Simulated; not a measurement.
**GeH₄O (singlet): correlated methods under varied settings at distance Ge1–O2 = 2.188 Å**

Aim: run GeH₄O (singlet) at one geometry under a spread of methods and options, and see what each costs and gives.

Program: an electronic-structure code, Gaussian basis. Level of theory: the settings change from run to run. These are calculated values, not measurements.

22 further runs of the same task are left out: 1 for a known fault of the program, 2 for a mislabelled method, 13 that didn't finish, 6 set aside as unsound or not needed.

## (1) The geometry

The geometry derives from a PBE0/def2-TZVP stationary point (not a proven minimum). One bond is set to the value named and the two fragments are kept rigid. No spin-orbit coupling is included. The filled d shell of Ge may be among the frozen orbitals whatever the setting's name suggests; the logs give the count.

6 atoms, charge 0, spin multiplicity 1.

Atoms are counted from 1 here; the program's logs count them from 0.

Bond lengths: Ge1–O2 2.188 Å, Ge1–H3 1.541 Å, Ge1–H4 1.531 Å, Ge1–H5 1.541 Å, O2–H6 0.959 Å. Angles: O2–Ge1–H3 109.9°, O2–Ge1–H4 104.3°, O2–Ge1–H5 109.9°, H3–Ge1–H4 111.4°, H3–Ge1–H5 109.7°, H4–Ge1–H5 111.4°, Ge1–O2–H6 112.7°.

As a file:

```tsv
atom	x (Å)	y (Å)	z (Å)
Ge1	0.0000	-0.0166	0.3898
O2	0.0000	0.1270	-1.7935
H3	1.2597	-0.7650	0.8672
H4	0.0000	1.4388	0.8646
H5	-1.2597	-0.7650	0.8672
H6	0.0000	-0.7321	-2.2202
```

## (2) CCSD(T) on RHF/6-31G

The input, in.yaml:

```yaml
crystal:
  periodic: [false, false, false]
  atoms:
    - {symbol: Ge, position_ang: [0.000000, -0.016552, 0.389775]}
    - {symbol: O, position_ang: [0.000000, 0.127019, -1.793510]}
    - {symbol: H, position_ang: [1.259685, -0.765019, 0.867197]}
    - {symbol: H, position_ang: [0.000000, 1.438807, 0.864649]}
    - {symbol: H, position_ang: [-1.259685, -0.765019, 0.867197]}
    - {symbol: H, position_ang: [0.000000, -0.732096, -2.220217]}
basis:
  gaussian: {orbitals: 6-31G}
magnetization: {spin_polarized: false}
correlation: {method: ccsd_t, electrons: valence}
output: {forces: true}
```

Command:

```bash
$ dft run in.yaml --threads 1 --pin off --events-out ev --progress --plain --max-ram 2393MiB
```

What it wrote, cut to the lines that bear on the results:

```text
Functional definition: HF
  name "HF"
  cite "Fock, Z. Phys. 61, 126 (1930) doi:10.1007/BF01340294"
  parent pbe
[...]
453 factors; integrals over basis functions are off by at most 4.2e-4 eV
[...]
mean field -58562.52748956 eV, -2152.1331901343 hartree, gradient 2.1e-6 eV, S^2 0.000000; 0 other end points of the search recorded, 0 dependent functions left out
10 core orbitals not correlated: weight in the atoms' cores, before any rotation towards them, 1.000 or more for the frozen orbitals, at most 0.000 for the correlated occupied ones
reference -58562.52748956 eV, -2152.1331901343 hartree; 12, 12 occupied and 24, 24 virtual orbitals, 453 factors
second order -9.57656957 eV of doubles, -0.00000000 eV of singles
cycle   1  -9.31416672 eV  change    2.6e-1 eV  update   9.2e-2
[...]
cycle  11  -9.76483881 eV  change    8.7e-7 eV  update   3.8e-6
perturbative correction -0.15485786 eV, -0.0056909214 hartree
[...]
Total energy: -58572.44718623 eV, -2152.4977322633 hartree
Atom 0 at     0.000000    -0.016552     0.389775 Å, force     0.000000    -0.008708    -3.459741 eV/Å
Atom 1 at     0.000000     0.127019    -1.793510 Å, force     0.000000     1.287743     3.958850 eV/Å
Atom 2 at     1.259685    -0.765019     0.867197 Å, force     0.230946    -0.111140    -0.033626 eV/Å
Atom 3 at     0.000000     1.438807     0.864649 Å, force    -0.000000     0.275650    -0.109120 eV/Å
Atom 4 at    -1.259685    -0.765019     0.867197 Å, force    -0.230946    -0.111140    -0.033626 eV/Å
Atom 5 at     0.000000    -0.732096    -2.220217 Å, force    -0.000000    -1.332405    -0.322736 eV/Å
Dipole moment:     0.000000    -0.368937     0.452602 e Å
```

Run time: 2.1 s. Hardware: 1 thread of Arm Neoverse V1, shared host.

From the report: correlation -9.9197 eV; T1 0.014; largest double amplitude 0.07.

## (3) MP2 on UHF/6-31G

Edit in.yaml of step 2 so:

```diff
@@ -11,4 +11,4 @@
   gaussian: {orbitals: 6-31G}
-magnetization: {spin_polarized: false}
-correlation: {method: ccsd_t, electrons: valence}
-output: {forces: true}
+magnetization: {spin_polarized: true, initial_magnetization: 0}
+correlation: {method: mp2, electrons: outside_noble_gas}
+scf: {lower_state_search: full}
```

Same command.

What it wrote:

```text
Functional definition: HF
  name "HF"
  cite "Fock, Z. Phys. 61, 126 (1930) doi:10.1007/BF01340294"
  parent pbe
  exchange = exact_x
  correlation = 0
453 factors; integrals over basis functions are off by at most 4.2e-4 eV
mean field evaluation 1: about -58559.4515 eV, gradient 2.6e1 eV
mean field evaluation 2: about -58559.4535 eV, gradient 2.6e1 eV
mean field evaluation 4: about -58562.5049 eV, gradient 1.3e0 eV
mean field evaluation 8: about -58562.5275 eV, gradient 2.8e-4 eV
mean field evaluation 16: about -58562.4424 eV, gradient 9.4e-1 eV
mean field -58562.52748956 eV, -2152.1331901343 hartree, gradient 2.8e-6 eV, S^2 0.000000; 2 other end points of the search recorded, 0 dependent functions left out
15 core orbitals not correlated: weight in the atoms' cores, before any rotation towards them, 0.998 or more for the frozen orbitals, at most 0.001 for the correlated occupied ones
reference -58562.52748956 eV, -2152.1331901343 hartree; 7, 7 occupied and 24, 24 virtual orbitals, 453 factors
second order -5.30908045 eV of doubles, -0.00000000 eV of singles
Total energy: -58567.83657000 eV, -2152.3282952421 hartree
```

It took 0.78 s on 1 thread of Arm Neoverse V1, shared host.

From the report: ⟨S²⟩ of the determinant 0.000 (pure singlet: 0.00).

## (4) CCSD on UHF/cc-pVDZ

Edit in.yaml of step 3 so:

```diff
@@ -10,5 +10,5 @@
 basis:
-  gaussian: {orbitals: 6-31G}
+  gaussian: {orbitals: cc-pVDZ}
 magnetization: {spin_polarized: true, initial_magnetization: 0}
-correlation: {method: mp2, electrons: outside_noble_gas}
-scf: {lower_state_search: full}
+correlation: {method: ccsd, electrons: outside_noble_gas}
+accuracy: high
```

Launched as before.

What it wrote, cut to the lines that bear on the results:

```text
Functional definition: HF
  name "HF"
  cite "Fock, Z. Phys. 61, 126 (1930) doi:10.1007/BF01340294"
  parent pbe
[...]
1332 factors; integrals over basis functions are off by at most 4.6e-9 eV
[...]
mean field -58572.14215375 eV, -2152.4865225265 hartree, gradient 2.0e-8 eV, S^2 0.000000; 3 other end points of the search recorded, 0 dependent functions left out
determinant -58572.14215375 eV, -2152.4865225265 hartree, with singles and doubles -58581.14148381 eV, -2152.8172418062 hartree
determinant -58568.91154748 eV, -2152.3677999358 hartree, with singles and doubles -58576.87166739 eV, -2152.6603289469 hartree
15 core orbitals not correlated: weight in the atoms' cores, before any rotation towards them, 0.999 or more for the frozen orbitals, at most 0.000 for the correlated occupied ones
reference -58572.14215375 eV, -2152.4865225265 hartree; 7, 7 occupied and 39, 39 virtual orbitals, 1332 factors
second order -8.25854166 eV of doubles, -0.00000000 eV of singles
cycle   1  -8.99936864 eV  change   -3.9e-5 eV  update   7.9e-4
[...]
cycle  18  -8.99934386 eV  change   -1.7e-9 eV  update  9.0e-10
Total energy: -58581.14149761 eV, -2152.8172423134 hartree
```

Run time: 9 s. Hardware: 1 thread of Arm Neoverse V1, shared host.

From the report: ⟨S²⟩ of the determinant 0.000 (pure singlet: 0.00); correlation -8.9993 eV; T1 0.017; largest double amplitude 0.08.

## (5) CCSD on UHF/6-31G

Edit in.yaml of step 4 so:

```diff
@@ -10,5 +10,4 @@
 basis:
-  gaussian: {orbitals: cc-pVDZ}
+  gaussian: {orbitals: 6-31G}
 magnetization: {spin_polarized: true, initial_magnetization: 0}
 correlation: {method: ccsd, electrons: outside_noble_gas}
-accuracy: high
```

Launched as before.

What it wrote, cut to the lines that bear on the results:

```text
Functional definition: HF
  name "HF"
  cite "Fock, Z. Phys. 61, 126 (1930) doi:10.1007/BF01340294"
  parent pbe
[...]
453 factors; integrals over basis functions are off by at most 4.2e-4 eV
[...]
mean field -58562.52748956 eV, -2152.1331901343 hartree, gradient 2.8e-6 eV, S^2 0.000000; 3 other end points of the search recorded, 0 dependent functions left out
determinant -58562.52748956 eV, -2152.1331901343 hartree, with singles and doubles -58568.37170943 eV, -2152.3479612533 hartree
determinant -58559.42176932 eV, -2152.0190570208 hartree, with singles and doubles -58564.17111720 eV, -2152.1935923363 hartree
15 core orbitals not correlated: weight in the atoms' cores, before any rotation towards them, 0.998 or more for the frozen orbitals, at most 0.001 for the correlated occupied ones
reference -58562.52748956 eV, -2152.1331901343 hartree; 7, 7 occupied and 24, 24 virtual orbitals, 453 factors
second order -5.30908045 eV of doubles, -0.00000000 eV of singles
cycle   1  -5.84305280 eV  change   -8.2e-2 eV  update   1.3e-2
[...]
cycle   8  -5.85391431 eV  change   -3.9e-6 eV  update   1.4e-5
Total energy: -58568.38140386 eV, -2152.3483175172 hartree
```

It took 1.8 s on 1 thread of Arm Neoverse V1, shared host.

From the report: ⟨S²⟩ of the determinant 0.000 (pure singlet: 0.00); correlation -5.8539 eV; T1 0.017; largest double amplitude 0.07.

## (6) BCCD(T)/cc-pVDZ

Edit in.yaml of step 5 so:

```diff
@@ -10,4 +10,6 @@
 basis:
-  gaussian: {orbitals: 6-31G}
+  gaussian: {orbitals: cc-pVDZ}
 magnetization: {spin_polarized: true, initial_magnetization: 0}
-correlation: {method: ccsd, electrons: outside_noble_gas}
+hamiltonian: {xc: {name: B3LYP}}
+correlation: {method: bccd_t, electrons: outside_noble_gas, diis_vectors: 12}
+accuracy: high
```

Launched as before.

What it wrote, cut to the lines that bear on the results:

```text
Functional definition: B3LYP
  name "B3LYP"
  cite "Stephens, Devlin, Chabalowski & Frisch, J. Phys. Chem. 98, 11623 (1994) doi:10.1021/j100096a001"
  cite "Becke, Phys. Rev. A 38, 3098 (1988) doi:10.1103/PhysRevA.38.3098"
  cite "Lee, Yang & Parr, Phys. Rev. B 37, 785 (1988) doi:10.1103/PhysRevB.37.785"
  cite "Vosko, Wilk & Nusair, Can. J. Phys. 58, 1200 (1980) doi:10.1139/p80-159"
[...]
1332 factors; integrals over basis functions are off by at most 4.6e-9 eV
[...]
mean field -58630.03999921 eV, -2154.6142291024 hartree, gradient 6.8e-8 eV, S^2 0.000000; 2 other end points of the search recorded, 0 dependent functions left out
15 core orbitals not correlated: weight in the atoms' cores, before any rotation towards them, 0.999 or more for the frozen orbitals, at most 0.000 for the correlated occupied ones
reference -58571.51170805 eV, -2152.4633540741 hartree; 7, 7 occupied and 39, 39 virtual orbitals, 1332 factors
second order -8.71631112 eV of doubles, -0.36069981 eV of singles
cycle   1  -9.01648116 eV  change    5.0e-2 eV  update   1.0e-1
[...]
cycle  21  -9.42736259 eV  change  -6.2e-10 eV  update   1.1e-9
perturbative correction -0.23949492 eV, -0.0088012761 hartree
Total energy: -58581.17856556 eV, -2152.8186045353 hartree
```

Run time: 14 s. Hardware: 1 thread of Arm Neoverse V1, shared host; peak memory 0.33 GiB.

From the report: ⟨S²⟩ of the determinant 0.000 (pure singlet: 0.00); correlation -9.6669 eV; largest double amplitude 0.08.

## (7) The runs in one table

Where basis and cores are those of an earlier RCCSDT(Q)/cc-pVDZ run (-58581.4101 eV), and the state is the same kind, the miss against it is given.

```tsv
level	correlated	functions	energy (eV)	from RCCSDT(Q) (meV)	time
CCSD(T) on RHF/6-31G	valence	46	-58572.4472		2.1 s
MP2 on UHF/6-31G	outside noble gas	46	-58567.8366		0.78 s
CCSD on UHF/cc-pVDZ	outside noble gas	61	-58581.1415	268.6	9 s
CCSD on UHF/6-31G	outside noble gas	46	-58568.3814		1.8 s
BCCD(T)/cc-pVDZ (on B3LYP orbitals)	outside noble gas	61	-58581.1786	231.5	14 s
```

## (8) Outcome

| quantity | value |
| --- | --- |
| runs | 5 |
| quickest | MP2 on UHF/6-31G, 0.78 s |
| slowest | BCCD(T)/cc-pVDZ (on B3LYP orbitals), 14 s |

**Reading.** Total energies in different bases, with other cores or another treatment of relativity can't be set against each other. BCCD(T)/cc-pVDZ (on B3LYP orbitals) took 18 times as long as MP2 on UHF/6-31G; the jobs differ in more than the method. Among the correlated runs with a miss given, it spans +232 to +269 meV. Cores frozen from Kohn-Sham orbitals shift the total energy.
